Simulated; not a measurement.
# GeNO (quartet): wB97M-V, B2PLYP, PBE-QIDH, RPA-PBE over vertical spin and charge gaps and displaced geometries, cc-pVDZ

How well do these functionals follow the top wave-function level for GeNO (quartet) over vertical spin and charge gaps and displaced geometries?

Computed with an electronic-structure code, Gaussian basis. Level: cc-pVDZ, all electrons in the functionals, frozen cores in the correlation of double hybrids and RPA.

The runs, in order: wB97M-V, B2PLYP, PBE-QIDH, RPA-PBE, at charge 0, quartet; charge 0, doublet; charge 0, sextet; charge 1, triplet; charge 1, quintet; displaced geometry v1; displaced geometry v2 (not every functional at every point).

31 further runs of the same task are left out: 1 for a known fault of the program, 19 that didn't finish, 11 set aside as unsound or not needed.

## (1) What is computed

The geometry is a PBE0/def2-TZVP stationary point (not a proven minimum). No spin-orbit coupling is included. The filled d shell of Ge may be among the frozen orbitals whatever the setting's name suggests; the logs give the count.

3 atoms, charge 0, spin multiplicity 4.

Atoms are counted from 1 here; the program's logs count them from 0.

Bond lengths: Ge1–N2 1.964 Å, N2–O3 1.186 Å. Angles: Ge1–N2–O3 125.5°.

No dispersion term is added; wB97M-V holds VV10 nonlocal correlation.

The geometry shown and the zero of energy belong to the point charge 0, quartet. The yardstick, RCCSDT(Q), and other wave-function levels (R restricted, U unrestricted, valence and pair active spaces) come from earlier runs.

## (2) wB97M-V, charge 0, quartet

File in.yaml:

```yaml
crystal:
  periodic: [false, false, false]
  atoms:
    - {symbol: Ge, position_ang: [0.000000, -0.030940, 0.697355]}
    - {symbol: N, position_ang: [0.000000, 0.477061, -1.200315]}
    - {symbol: O, position_ang: [0.000000, -0.277170, -2.115293]}
basis:
  gaussian: {orbitals: cc-pVDZ}
magnetization: {spin_polarized: true, initial_magnetization: 3}
hamiltonian: {xc: {name: wB97M-V}}
output: {forces: true, orbitals: {seedname: orbitals}}
```

Run with:

```
dft run in.yaml --threads 1 --pin off --events-out ev --progress --plain --max-ram 2393MiB
```

What it wrote, shortened:

```text
Functional definition: wB97M-V
  name "wB97M-V"
  cite "Mardirossian & Head-Gordon, J. Chem. Phys. 144, 214110 (2016) doi:10.1063/1.4952647"
  cite "Becke, J. Chem. Phys. 107, 8554 (1997) doi:10.1063/1.475007"
  cite "Vydrov & Van Voorhis, J. Chem. Phys. 133, 244103 (2010) doi:10.1063/1.3521275"
  # Of w^i u^j: cxij and so on, Table III.
[...]
  gx(w, u) = 1 - cx + cx01*u + cx10*w
  gss(w, u) = css00 + css04*u^4 + css10*w + css20*w^2 + css43*w^4*u^3
  gos(w, u) = cos00 + cos10*w + (cos20 + cos21*u)*w^2 + (cos60 + cos61*u)*w^6
[...]
      + integral(e_c_pw_mod_opposite_spin*gos(b97_w_opposite, b97_u_opposite)) + vv10(b, c)
596 factors; integrals over basis functions are off by at most 9.4e-4 eV
137 factors; integrals over basis functions are off by at most 3.0e-6 eV
[...]
mean field -60047.08735946 eV, -2206.6897590823 hartree, gradient 7.1e-6 eV, S^2 3.756500; 1 other end points of the search recorded, 0 dependent functions left out
[...]
reference -60047.08738438 eV, -2206.6897599984 hartree; 25, 22 occupied and 30, 33 virtual orbitals, 596 factors
Total energy: -60047.08738438 eV, -2206.6897599984 hartree
Atom 0 at     0.000000    -0.030940     0.697355 Å, force     0.000000    -0.059910     0.084392 eV/Å
Atom 1 at     0.000000     0.477061    -1.200315 Å, force    -0.000000     0.549956     0.416205 eV/Å
Atom 2 at     0.000000    -0.277170    -2.115293 Å, force     0.000000    -0.490046    -0.500597 eV/Å
Dipole moment:     0.000000    -0.008458     0.242273 e Å
```

It took 25 s on 1 thread of Intel Xeon at 2.50GHz, shared host.

From the report: ⟨S²⟩ of the determinant 3.756 (pure quartet: 3.75).

## (3) wB97M-V, charge 0, doublet

Changes to in.yaml since step 2:

```diff
@@ -8,3 +8,3 @@
   gaussian: {orbitals: cc-pVDZ}
-magnetization: {spin_polarized: true, initial_magnetization: 3}
+magnetization: {spin_polarized: true, initial_magnetization: 1}
 hamiltonian: {xc: {name: wB97M-V}}
```

Launched as before.

What it wrote, shortened:

```text
Functional definition: wB97M-V
  name "wB97M-V"
  cite "Mardirossian & Head-Gordon, J. Chem. Phys. 144, 214110 (2016) doi:10.1063/1.4952647"
  cite "Becke, J. Chem. Phys. 107, 8554 (1997) doi:10.1063/1.475007"
  cite "Vydrov & Van Voorhis, J. Chem. Phys. 133, 244103 (2010) doi:10.1063/1.3521275"
  # Of w^i u^j: cxij and so on, Table III.
[...]
  gx(w, u) = 1 - cx + cx01*u + cx10*w
  gss(w, u) = css00 + css04*u^4 + css10*w + css20*w^2 + css43*w^4*u^3
  gos(w, u) = cos00 + cos10*w + (cos20 + cos21*u)*w^2 + (cos60 + cos61*u)*w^6
[...]
      + integral(e_c_pw_mod_opposite_spin*gos(b97_w_opposite, b97_u_opposite)) + vv10(b, c)
596 factors; integrals over basis functions are off by at most 9.4e-4 eV
137 factors; integrals over basis functions are off by at most 3.0e-6 eV
[...]
mean field -60047.08978893 eV, -2206.6898483639 hartree, gradient 1.7e-7 eV, S^2 1.328708; 10 other end points of the search recorded, 0 dependent functions left out
[...]
reference -60047.08981488 eV, -2206.6898493174 hartree; 24, 23 occupied and 31, 32 virtual orbitals, 596 factors
Total energy: -60047.08981488 eV, -2206.6898493174 hartree
Atom 0 at     0.000000    -0.030940     0.697355 Å, force    -0.000000     0.675524    -0.987737 eV/Å
Atom 1 at     0.000000     0.477061    -1.200315 Å, force     0.000000    -0.136446     2.676072 eV/Å
Atom 2 at     0.000000    -0.277170    -2.115293 Å, force    -0.000000    -0.539078    -1.688335 eV/Å
Dipole moment:    -0.011826    -0.064496     0.400050 e Å
```

Wall time 98 s (1 thread of Intel Xeon at 2.50GHz, shared host).

From the report: ⟨S²⟩ of the determinant 1.329 (pure doublet: 0.75). The determinant is far from a pure spin state, so its energy mixes those of several spin states (harmless only where they are near-degenerate, as at dissociation).

From charge 0, quartet: -2.4 meV.

## (4) wB97M-V, charge 0, sextet

Changes to in.yaml since step 3:

```diff
@@ -8,3 +8,3 @@
   gaussian: {orbitals: cc-pVDZ}
-magnetization: {spin_polarized: true, initial_magnetization: 1}
+magnetization: {spin_polarized: true, initial_magnetization: 5}
 hamiltonian: {xc: {name: wB97M-V}}
```

Same command.

What it wrote, shortened:

```text
Functional definition: wB97M-V
  name "wB97M-V"
  cite "Mardirossian & Head-Gordon, J. Chem. Phys. 144, 214110 (2016) doi:10.1063/1.4952647"
  cite "Becke, J. Chem. Phys. 107, 8554 (1997) doi:10.1063/1.475007"
  cite "Vydrov & Van Voorhis, J. Chem. Phys. 133, 244103 (2010) doi:10.1063/1.3521275"
  # Of w^i u^j: cxij and so on, Table III.
[...]
  gx(w, u) = 1 - cx + cx01*u + cx10*w
  gss(w, u) = css00 + css04*u^4 + css10*w + css20*w^2 + css43*w^4*u^3
  gos(w, u) = cos00 + cos10*w + (cos20 + cos21*u)*w^2 + (cos60 + cos61*u)*w^6
[...]
      + integral(e_c_pw_mod_opposite_spin*gos(b97_w_opposite, b97_u_opposite)) + vv10(b, c)
597 factors; integrals over basis functions are off by at most 9.4e-4 eV
137 factors; integrals over basis functions are off by at most 3.0e-6 eV
[...]
mean field -60042.18494997 eV, -2206.5095988568 hartree, gradient 3.4e-5 eV, S^2 8.756764; 0 other end points of the search recorded, 0 dependent functions left out
[...]
reference -60042.18497452 eV, -2206.5095997589 hartree; 26, 21 occupied and 29, 34 virtual orbitals, 597 factors
Total energy: -60042.18497452 eV, -2206.5095997589 hartree
Atom 0 at     0.000000    -0.030940     0.697355 Å, force     0.000000     0.030162    -0.833415 eV/Å
Atom 1 at     0.000000     0.477061    -1.200315 Å, force    -0.000000     2.651037     3.600588 eV/Å
Atom 2 at     0.000000    -0.277170    -2.115293 Å, force     0.000000    -2.681198    -2.767173 eV/Å
Dipole moment:     0.000000    -0.047137     0.468584 e Å
```

It took 19 s on 1 thread of Intel Xeon at 2.50GHz, shared host.

From the report: ⟨S²⟩ of the determinant 8.757 (pure sextet: 8.75).

From charge 0, quartet: +4902.4 meV.

## (5) wB97M-V, charge 1, triplet

Changes to in.yaml since step 4:

```diff
@@ -8,4 +8,5 @@
   gaussian: {orbitals: cc-pVDZ}
-magnetization: {spin_polarized: true, initial_magnetization: 5}
+total_charge: 1
+magnetization: {spin_polarized: true, initial_magnetization: 2}
 hamiltonian: {xc: {name: wB97M-V}}
-output: {forces: true, orbitals: {seedname: orbitals}}
+output: {orbitals: {seedname: orbitals}}
```

The command is unchanged.

What it wrote, shortened:

```text
Functional definition: wB97M-V
  name "wB97M-V"
  cite "Mardirossian & Head-Gordon, J. Chem. Phys. 144, 214110 (2016) doi:10.1063/1.4952647"
  cite "Becke, J. Chem. Phys. 107, 8554 (1997) doi:10.1063/1.475007"
  cite "Vydrov & Van Voorhis, J. Chem. Phys. 133, 244103 (2010) doi:10.1063/1.3521275"
  # Of w^i u^j: cxij and so on, Table III.
[...]
  gx(w, u) = 1 - cx + cx01*u + cx10*w
  gss(w, u) = css00 + css04*u^4 + css10*w + css20*w^2 + css43*w^4*u^3
  gos(w, u) = cos00 + cos10*w + (cos20 + cos21*u)*w^2 + (cos60 + cos61*u)*w^6
[...]
      + integral(e_c_pw_mod_opposite_spin*gos(b97_w_opposite, b97_u_opposite)) + vv10(b, c)
596 factors; integrals over basis functions are off by at most 9.4e-4 eV
137 factors; integrals over basis functions are off by at most 3.0e-6 eV
[...]
mean field -60039.55276641 eV, -2206.4128678952 hartree, gradient 1.2e-5 eV, S^2 2.012142; 3 other end points of the search recorded, 0 dependent functions left out
reference -60039.55279297 eV, -2206.4128688713 hartree; 24, 22 occupied and 31, 33 virtual orbitals, 596 factors
Total energy: -60039.55279297 eV, -2206.4128688713 hartree
```

It took 19 s on 1 thread of Intel Xeon at 2.50GHz, shared host.

From the report: ⟨S²⟩ of the determinant 2.012 (pure triplet: 2.00).

From charge 0, quartet: +7534.6 meV.

## (6) wB97M-V, charge 1, quintet

Changes to in.yaml since step 5:

```diff
@@ -9,3 +9,3 @@
 total_charge: 1
-magnetization: {spin_polarized: true, initial_magnetization: 2}
+magnetization: {spin_polarized: true, initial_magnetization: 4}
 hamiltonian: {xc: {name: wB97M-V}}
```

Same command.

What it wrote, shortened:

```text
Functional definition: wB97M-V
  name "wB97M-V"
  cite "Mardirossian & Head-Gordon, J. Chem. Phys. 144, 214110 (2016) doi:10.1063/1.4952647"
  cite "Becke, J. Chem. Phys. 107, 8554 (1997) doi:10.1063/1.475007"
  cite "Vydrov & Van Voorhis, J. Chem. Phys. 133, 244103 (2010) doi:10.1063/1.3521275"
  # Of w^i u^j: cxij and so on, Table III.
[...]
  gx(w, u) = 1 - cx + cx01*u + cx10*w
  gss(w, u) = css00 + css04*u^4 + css10*w + css20*w^2 + css43*w^4*u^3
  gos(w, u) = cos00 + cos10*w + (cos20 + cos21*u)*w^2 + (cos60 + cos61*u)*w^6
[...]
      + integral(e_c_pw_mod_opposite_spin*gos(b97_w_opposite, b97_u_opposite)) + vv10(b, c)
596 factors; integrals over basis functions are off by at most 9.4e-4 eV
137 factors; integrals over basis functions are off by at most 3.0e-6 eV
[...]
mean field -60034.63593972 eV, -2206.2321778469 hartree, gradient 3.4e-5 eV, S^2 6.008951; 3 other end points of the search recorded, 0 dependent functions left out
reference -60034.63596564 eV, -2206.2321787996 hartree; 25, 21 occupied and 30, 34 virtual orbitals, 596 factors
Total energy: -60034.63596564 eV, -2206.2321787996 hartree
```

It took 20 s on 1 thread of Intel Xeon at 2.50GHz, shared host.

From the report: ⟨S²⟩ of the determinant 6.009 (pure quintet: 6.00).

From charge 0, quartet: +12451.4 meV.

## (7) wB97M-V, displaced geometry v1

File in.yaml:

```yaml
crystal:
  periodic: [false, false, false]
  atoms:
    - {symbol: Ge, position_ang: [-0.007233, -0.035466, 0.707257]}
    - {symbol: N, position_ang: [-0.008066, 0.456393, -1.201566]}
    - {symbol: O, position_ang: [0.039898, -0.238528, -2.159157]}
basis:
  gaussian: {orbitals: cc-pVDZ}
magnetization: {spin_polarized: true, initial_magnetization: 3}
hamiltonian: {xc: {name: wB97M-V}}
output: {forces: true, orbitals: {seedname: orbitals}}
```

Launched as before.

What it wrote, shortened:

```text
Functional definition: wB97M-V
  name "wB97M-V"
  cite "Mardirossian & Head-Gordon, J. Chem. Phys. 144, 214110 (2016) doi:10.1063/1.4952647"
  cite "Becke, J. Chem. Phys. 107, 8554 (1997) doi:10.1063/1.475007"
  cite "Vydrov & Van Voorhis, J. Chem. Phys. 133, 244103 (2010) doi:10.1063/1.3521275"
  # Of w^i u^j: cxij and so on, Table III.
[...]
  gx(w, u) = 1 - cx + cx01*u + cx10*w
  gss(w, u) = css00 + css04*u^4 + css10*w + css20*w^2 + css43*w^4*u^3
  gos(w, u) = cos00 + cos10*w + (cos20 + cos21*u)*w^2 + (cos60 + cos61*u)*w^6
[...]
      + integral(e_c_pw_mod_opposite_spin*gos(b97_w_opposite, b97_u_opposite)) + vv10(b, c)
595 factors; integrals over basis functions are off by at most 1.3e-3 eV
137 factors; integrals over basis functions are off by at most 3.0e-6 eV
[...]
mean field -60047.07408767 eV, -2206.6892713531 hartree, gradient 7.0e-6 eV, S^2 3.756584; 1 other end points of the search recorded, 0 dependent functions left out
[...]
reference -60047.07411264 eV, -2206.6892722709 hartree; 25, 22 occupied and 30, 33 virtual orbitals, 595 factors
Total energy: -60047.07411264 eV, -2206.6892722709 hartree
Atom 0 at    -0.007233    -0.035466     0.707257 Å, force     0.007495    -0.137564    -0.033398 eV/Å
Atom 1 at    -0.008066     0.456393    -1.201566 Å, force    -0.041332     0.702270     0.410057 eV/Å
Atom 2 at     0.039898    -0.238528    -2.159157 Å, force     0.033836    -0.564707    -0.376659 eV/Å
Dipole moment:    -0.002792    -0.006791     0.245293 e Å
```

It took 20 s on 1 thread of Intel Xeon at 2.50GHz, shared host.

From the report: ⟨S²⟩ of the determinant 3.757 (pure quartet: 3.75).

From charge 0, quartet: +13.3 meV.

## (8) wB97M-V, displaced geometry v2

File in.yaml:

```yaml
crystal:
  periodic: [false, false, false]
  atoms:
    - {symbol: Ge, position_ang: [0.036254, -0.028334, 0.695241]}
    - {symbol: N, position_ang: [-0.128620, 0.488041, -1.190835]}
    - {symbol: O, position_ang: [-0.052000, -0.298614, -2.113994]}
basis:
  gaussian: {orbitals: cc-pVDZ}
magnetization: {spin_polarized: true, initial_magnetization: 3}
hamiltonian: {xc: {name: wB97M-V}}
output: {orbitals: {seedname: orbitals}}
```

The command is unchanged.

What it wrote, shortened:

```text
Functional definition: wB97M-V
  name "wB97M-V"
  cite "Mardirossian & Head-Gordon, J. Chem. Phys. 144, 214110 (2016) doi:10.1063/1.4952647"
  cite "Becke, J. Chem. Phys. 107, 8554 (1997) doi:10.1063/1.475007"
  cite "Vydrov & Van Voorhis, J. Chem. Phys. 133, 244103 (2010) doi:10.1063/1.3521275"
  # Of w^i u^j: cxij and so on, Table III.
[...]
  gx(w, u) = 1 - cx + cx01*u + cx10*w
  gss(w, u) = css00 + css04*u^4 + css10*w + css20*w^2 + css43*w^4*u^3
  gos(w, u) = cos00 + cos10*w + (cos20 + cos21*u)*w^2 + (cos60 + cos61*u)*w^6
[...]
      + integral(e_c_pw_mod_opposite_spin*gos(b97_w_opposite, b97_u_opposite)) + vv10(b, c)
596 factors; integrals over basis functions are off by at most 1.0e-3 eV
137 factors; integrals over basis functions are off by at most 3.0e-6 eV
[...]
mean field -60047.07740317 eV, -2206.6893931954 hartree, gradient 4.9e-6 eV, S^2 3.756670; 1 other end points of the search recorded, 0 dependent functions left out
reference -60047.07742821 eV, -2206.6893941158 hartree; 25, 22 occupied and 30, 33 virtual orbitals, 596 factors
Total energy: -60047.07742821 eV, -2206.6893941158 hartree
```

It took 18 s on 1 thread of Intel Xeon at 2.50GHz, shared host.

From the report: ⟨S²⟩ of the determinant 3.757 (pure quartet: 3.75).

From charge 0, quartet: +10.0 meV.

## (9) B2PLYP, charge 0, quartet

File in.yaml:

```yaml
crystal:
  periodic: [false, false, false]
  atoms:
    - {symbol: Ge, position_ang: [0.000000, -0.030940, 0.697355]}
    - {symbol: N, position_ang: [0.000000, 0.477061, -1.200315]}
    - {symbol: O, position_ang: [0.000000, -0.277170, -2.115293]}
basis:
  gaussian: {orbitals: cc-pVDZ}
magnetization: {spin_polarized: true, initial_magnetization: 3}
hamiltonian: {xc: {name: B2PLYP}}
correlation: {electrons: outside_noble_gas}
```

Same command.

What it wrote, shortened:

```text
Functional definition: B2PLYP
  name "B2PLYP"
  cite "Grimme, J. Chem. Phys. 124, 034108 (2006) doi:10.1063/1.2148954"
  cite "Becke, Phys. Rev. A 38, 3098 (1988) doi:10.1103/PhysRevA.38.3098"
  cite "Lee, Yang & Parr, Phys. Rev. B 37, 785 (1988) doi:10.1103/PhysRevB.37.785"
[...]
596 factors; integrals over basis functions are off by at most 9.4e-4 eV
[...]
mean field -60033.22536173 eV, -2206.1803400620 hartree, gradient 2.0e-6 eV, S^2 3.763068; 2 other end points of the search recorded, 0 dependent functions left out
16 core orbitals not correlated: weight in the atoms' cores, before any rotation towards them, 0.992 or more for the frozen orbitals, at most 0.011 for the correlated occupied ones
reference -60033.22546485 eV, -2206.1803438517 hartree; 9, 6 occupied and 30, 33 virtual orbitals, 596 factors
second order -13.08962541 eV of doubles, -0.00000000 eV of singles
Total energy: -60036.75966372 eV, -2206.3102232642 hartree
```

Wall time 11 s (1 thread of Intel Xeon at 2.50GHz, shared host).

From the report: ⟨S²⟩ of the determinant 3.763 (pure quartet: 3.75).

## (10) B2PLYP, charge 0, doublet

Changes to in.yaml since step 9:

```diff
@@ -8,3 +8,3 @@
   gaussian: {orbitals: cc-pVDZ}
-magnetization: {spin_polarized: true, initial_magnetization: 3}
+magnetization: {spin_polarized: true, initial_magnetization: 1}
 hamiltonian: {xc: {name: B2PLYP}}
```

Same command.

What it wrote, shortened:

```text
Functional definition: B2PLYP
  name "B2PLYP"
  cite "Grimme, J. Chem. Phys. 124, 034108 (2006) doi:10.1063/1.2148954"
  cite "Becke, Phys. Rev. A 38, 3098 (1988) doi:10.1103/PhysRevA.38.3098"
  cite "Lee, Yang & Parr, Phys. Rev. B 37, 785 (1988) doi:10.1103/PhysRevB.37.785"
[...]
596 factors; integrals over basis functions are off by at most 9.4e-4 eV
[...]
mean field -60033.19430437 eV, -2206.1791987250 hartree, gradient 1.5e-6 eV, S^2 1.469505; 12 other end points of the search recorded, 0 dependent functions left out
16 core orbitals not correlated: weight in the atoms' cores, before any rotation towards them, 0.996 or more for the frozen orbitals, at most 0.005 for the correlated occupied ones
reference -60033.19440990 eV, -2206.1792026030 hartree; 8, 7 occupied and 31, 32 virtual orbitals, 596 factors
second order -13.06736977 eV of doubles, -0.00000000 eV of singles
Total energy: -60036.72259973 eV, -2206.3088611881 hartree
```

Run time: 75 s. Hardware: 1 thread of Intel Xeon at 2.50GHz, shared host.

From the report: ⟨S²⟩ of the determinant 1.470 (pure doublet: 0.75). The determinant is far from a pure spin state, so its energy mixes those of several spin states (harmless only where they are near-degenerate, as at dissociation).

From charge 0, quartet: +37.1 meV.

## (11) B2PLYP, charge 0, sextet

Changes to in.yaml since step 10:

```diff
@@ -8,3 +8,3 @@
   gaussian: {orbitals: cc-pVDZ}
-magnetization: {spin_polarized: true, initial_magnetization: 1}
+magnetization: {spin_polarized: true, initial_magnetization: 5}
 hamiltonian: {xc: {name: B2PLYP}}
```

Same command.

What it wrote, shortened:

```text
Functional definition: B2PLYP
  name "B2PLYP"
  cite "Grimme, J. Chem. Phys. 124, 034108 (2006) doi:10.1063/1.2148954"
  cite "Becke, Phys. Rev. A 38, 3098 (1988) doi:10.1103/PhysRevA.38.3098"
  cite "Lee, Yang & Parr, Phys. Rev. B 37, 785 (1988) doi:10.1103/PhysRevB.37.785"
[...]
597 factors; integrals over basis functions are off by at most 9.4e-4 eV
[...]
mean field -60028.81307362 eV, -2206.0181914648 hartree, gradient 1.4e-6 eV, S^2 8.765068; 0 other end points of the search recorded, 0 dependent functions left out
16 core orbitals not correlated: weight in the atoms' cores, before any rotation towards them, 0.995 or more for the frozen orbitals, at most 0.004 for the correlated occupied ones
reference -60028.81317913 eV, -2206.0181953420 hartree; 10, 5 occupied and 29, 34 virtual orbitals, 597 factors
second order -11.61250989 eV of doubles, -0.00000000 eV of singles
Total energy: -60031.94855680 eV, -2206.1334183462 hartree
```

Run time: 8.5 s. Hardware: 1 thread of Intel Xeon at 2.50GHz, shared host.

From the report: ⟨S²⟩ of the determinant 8.765 (pure sextet: 8.75).

From charge 0, quartet: +4811.1 meV.

## (12) B2PLYP, charge 1, triplet

Changes to in.yaml since step 11:

```diff
@@ -8,3 +8,4 @@
   gaussian: {orbitals: cc-pVDZ}
-magnetization: {spin_polarized: true, initial_magnetization: 5}
+total_charge: 1
+magnetization: {spin_polarized: true, initial_magnetization: 2}
 hamiltonian: {xc: {name: B2PLYP}}
```

Launched as before.

What it wrote, shortened:

```text
Functional definition: B2PLYP
  name "B2PLYP"
  cite "Grimme, J. Chem. Phys. 124, 034108 (2006) doi:10.1063/1.2148954"
  cite "Becke, Phys. Rev. A 38, 3098 (1988) doi:10.1103/PhysRevA.38.3098"
  cite "Lee, Yang & Parr, Phys. Rev. B 37, 785 (1988) doi:10.1103/PhysRevB.37.785"
[...]
596 factors; integrals over basis functions are off by at most 9.4e-4 eV
[...]
mean field -60025.69141947 eV, -2205.9034727905 hartree, gradient 2.3e-6 eV, S^2 2.022750; 4 other end points of the search recorded, 0 dependent functions left out
16 core orbitals not correlated: weight in the atoms' cores, before any rotation towards them, 0.997 or more for the frozen orbitals, at most 0.004 for the correlated occupied ones
reference -60025.69152828 eV, -2205.9034767894 hartree; 8, 6 occupied and 31, 33 virtual orbitals, 596 factors
second order -13.46739742 eV of doubles, -0.00000000 eV of singles
Total energy: -60029.32772559 eV, -2206.0371045756 hartree
```

Run time: 13 s. Hardware: 1 thread of Intel Xeon at 2.50GHz, shared host.

From the report: ⟨S²⟩ of the determinant 2.023 (pure triplet: 2.00).

From charge 0, quartet: +7431.9 meV.

## (13) B2PLYP, charge 1, quintet

Changes to in.yaml since step 12:

```diff
@@ -9,3 +9,3 @@
 total_charge: 1
-magnetization: {spin_polarized: true, initial_magnetization: 2}
+magnetization: {spin_polarized: true, initial_magnetization: 4}
 hamiltonian: {xc: {name: B2PLYP}}
```

Same command.

What it wrote, shortened:

```text
Functional definition: B2PLYP
  name "B2PLYP"
  cite "Grimme, J. Chem. Phys. 124, 034108 (2006) doi:10.1063/1.2148954"
  cite "Becke, Phys. Rev. A 38, 3098 (1988) doi:10.1103/PhysRevA.38.3098"
  cite "Lee, Yang & Parr, Phys. Rev. B 37, 785 (1988) doi:10.1103/PhysRevB.37.785"
[...]
596 factors; integrals over basis functions are off by at most 9.4e-4 eV
[...]
mean field -60021.11909263 eV, -2205.7354428786 hartree, gradient 3.9e-6 eV, S^2 6.017381; 6 other end points of the search recorded, 0 dependent functions left out
16 core orbitals not correlated: weight in the atoms' cores, before any rotation towards them, 0.996 or more for the frozen orbitals, at most 0.003 for the correlated occupied ones
reference -60021.11919868 eV, -2205.7354467757 hartree; 9, 5 occupied and 30, 34 virtual orbitals, 596 factors
second order -12.92174322 eV of doubles, -0.00000000 eV of singles
Total energy: -60024.60806935 eV, -2205.8636604080 hartree
```

Wall time 16 s (1 thread of Intel Xeon at 2.50GHz, shared host).

From the report: ⟨S²⟩ of the determinant 6.017 (pure quintet: 6.00).

From charge 0, quartet: +12151.6 meV.

[end of part 1 of 2]
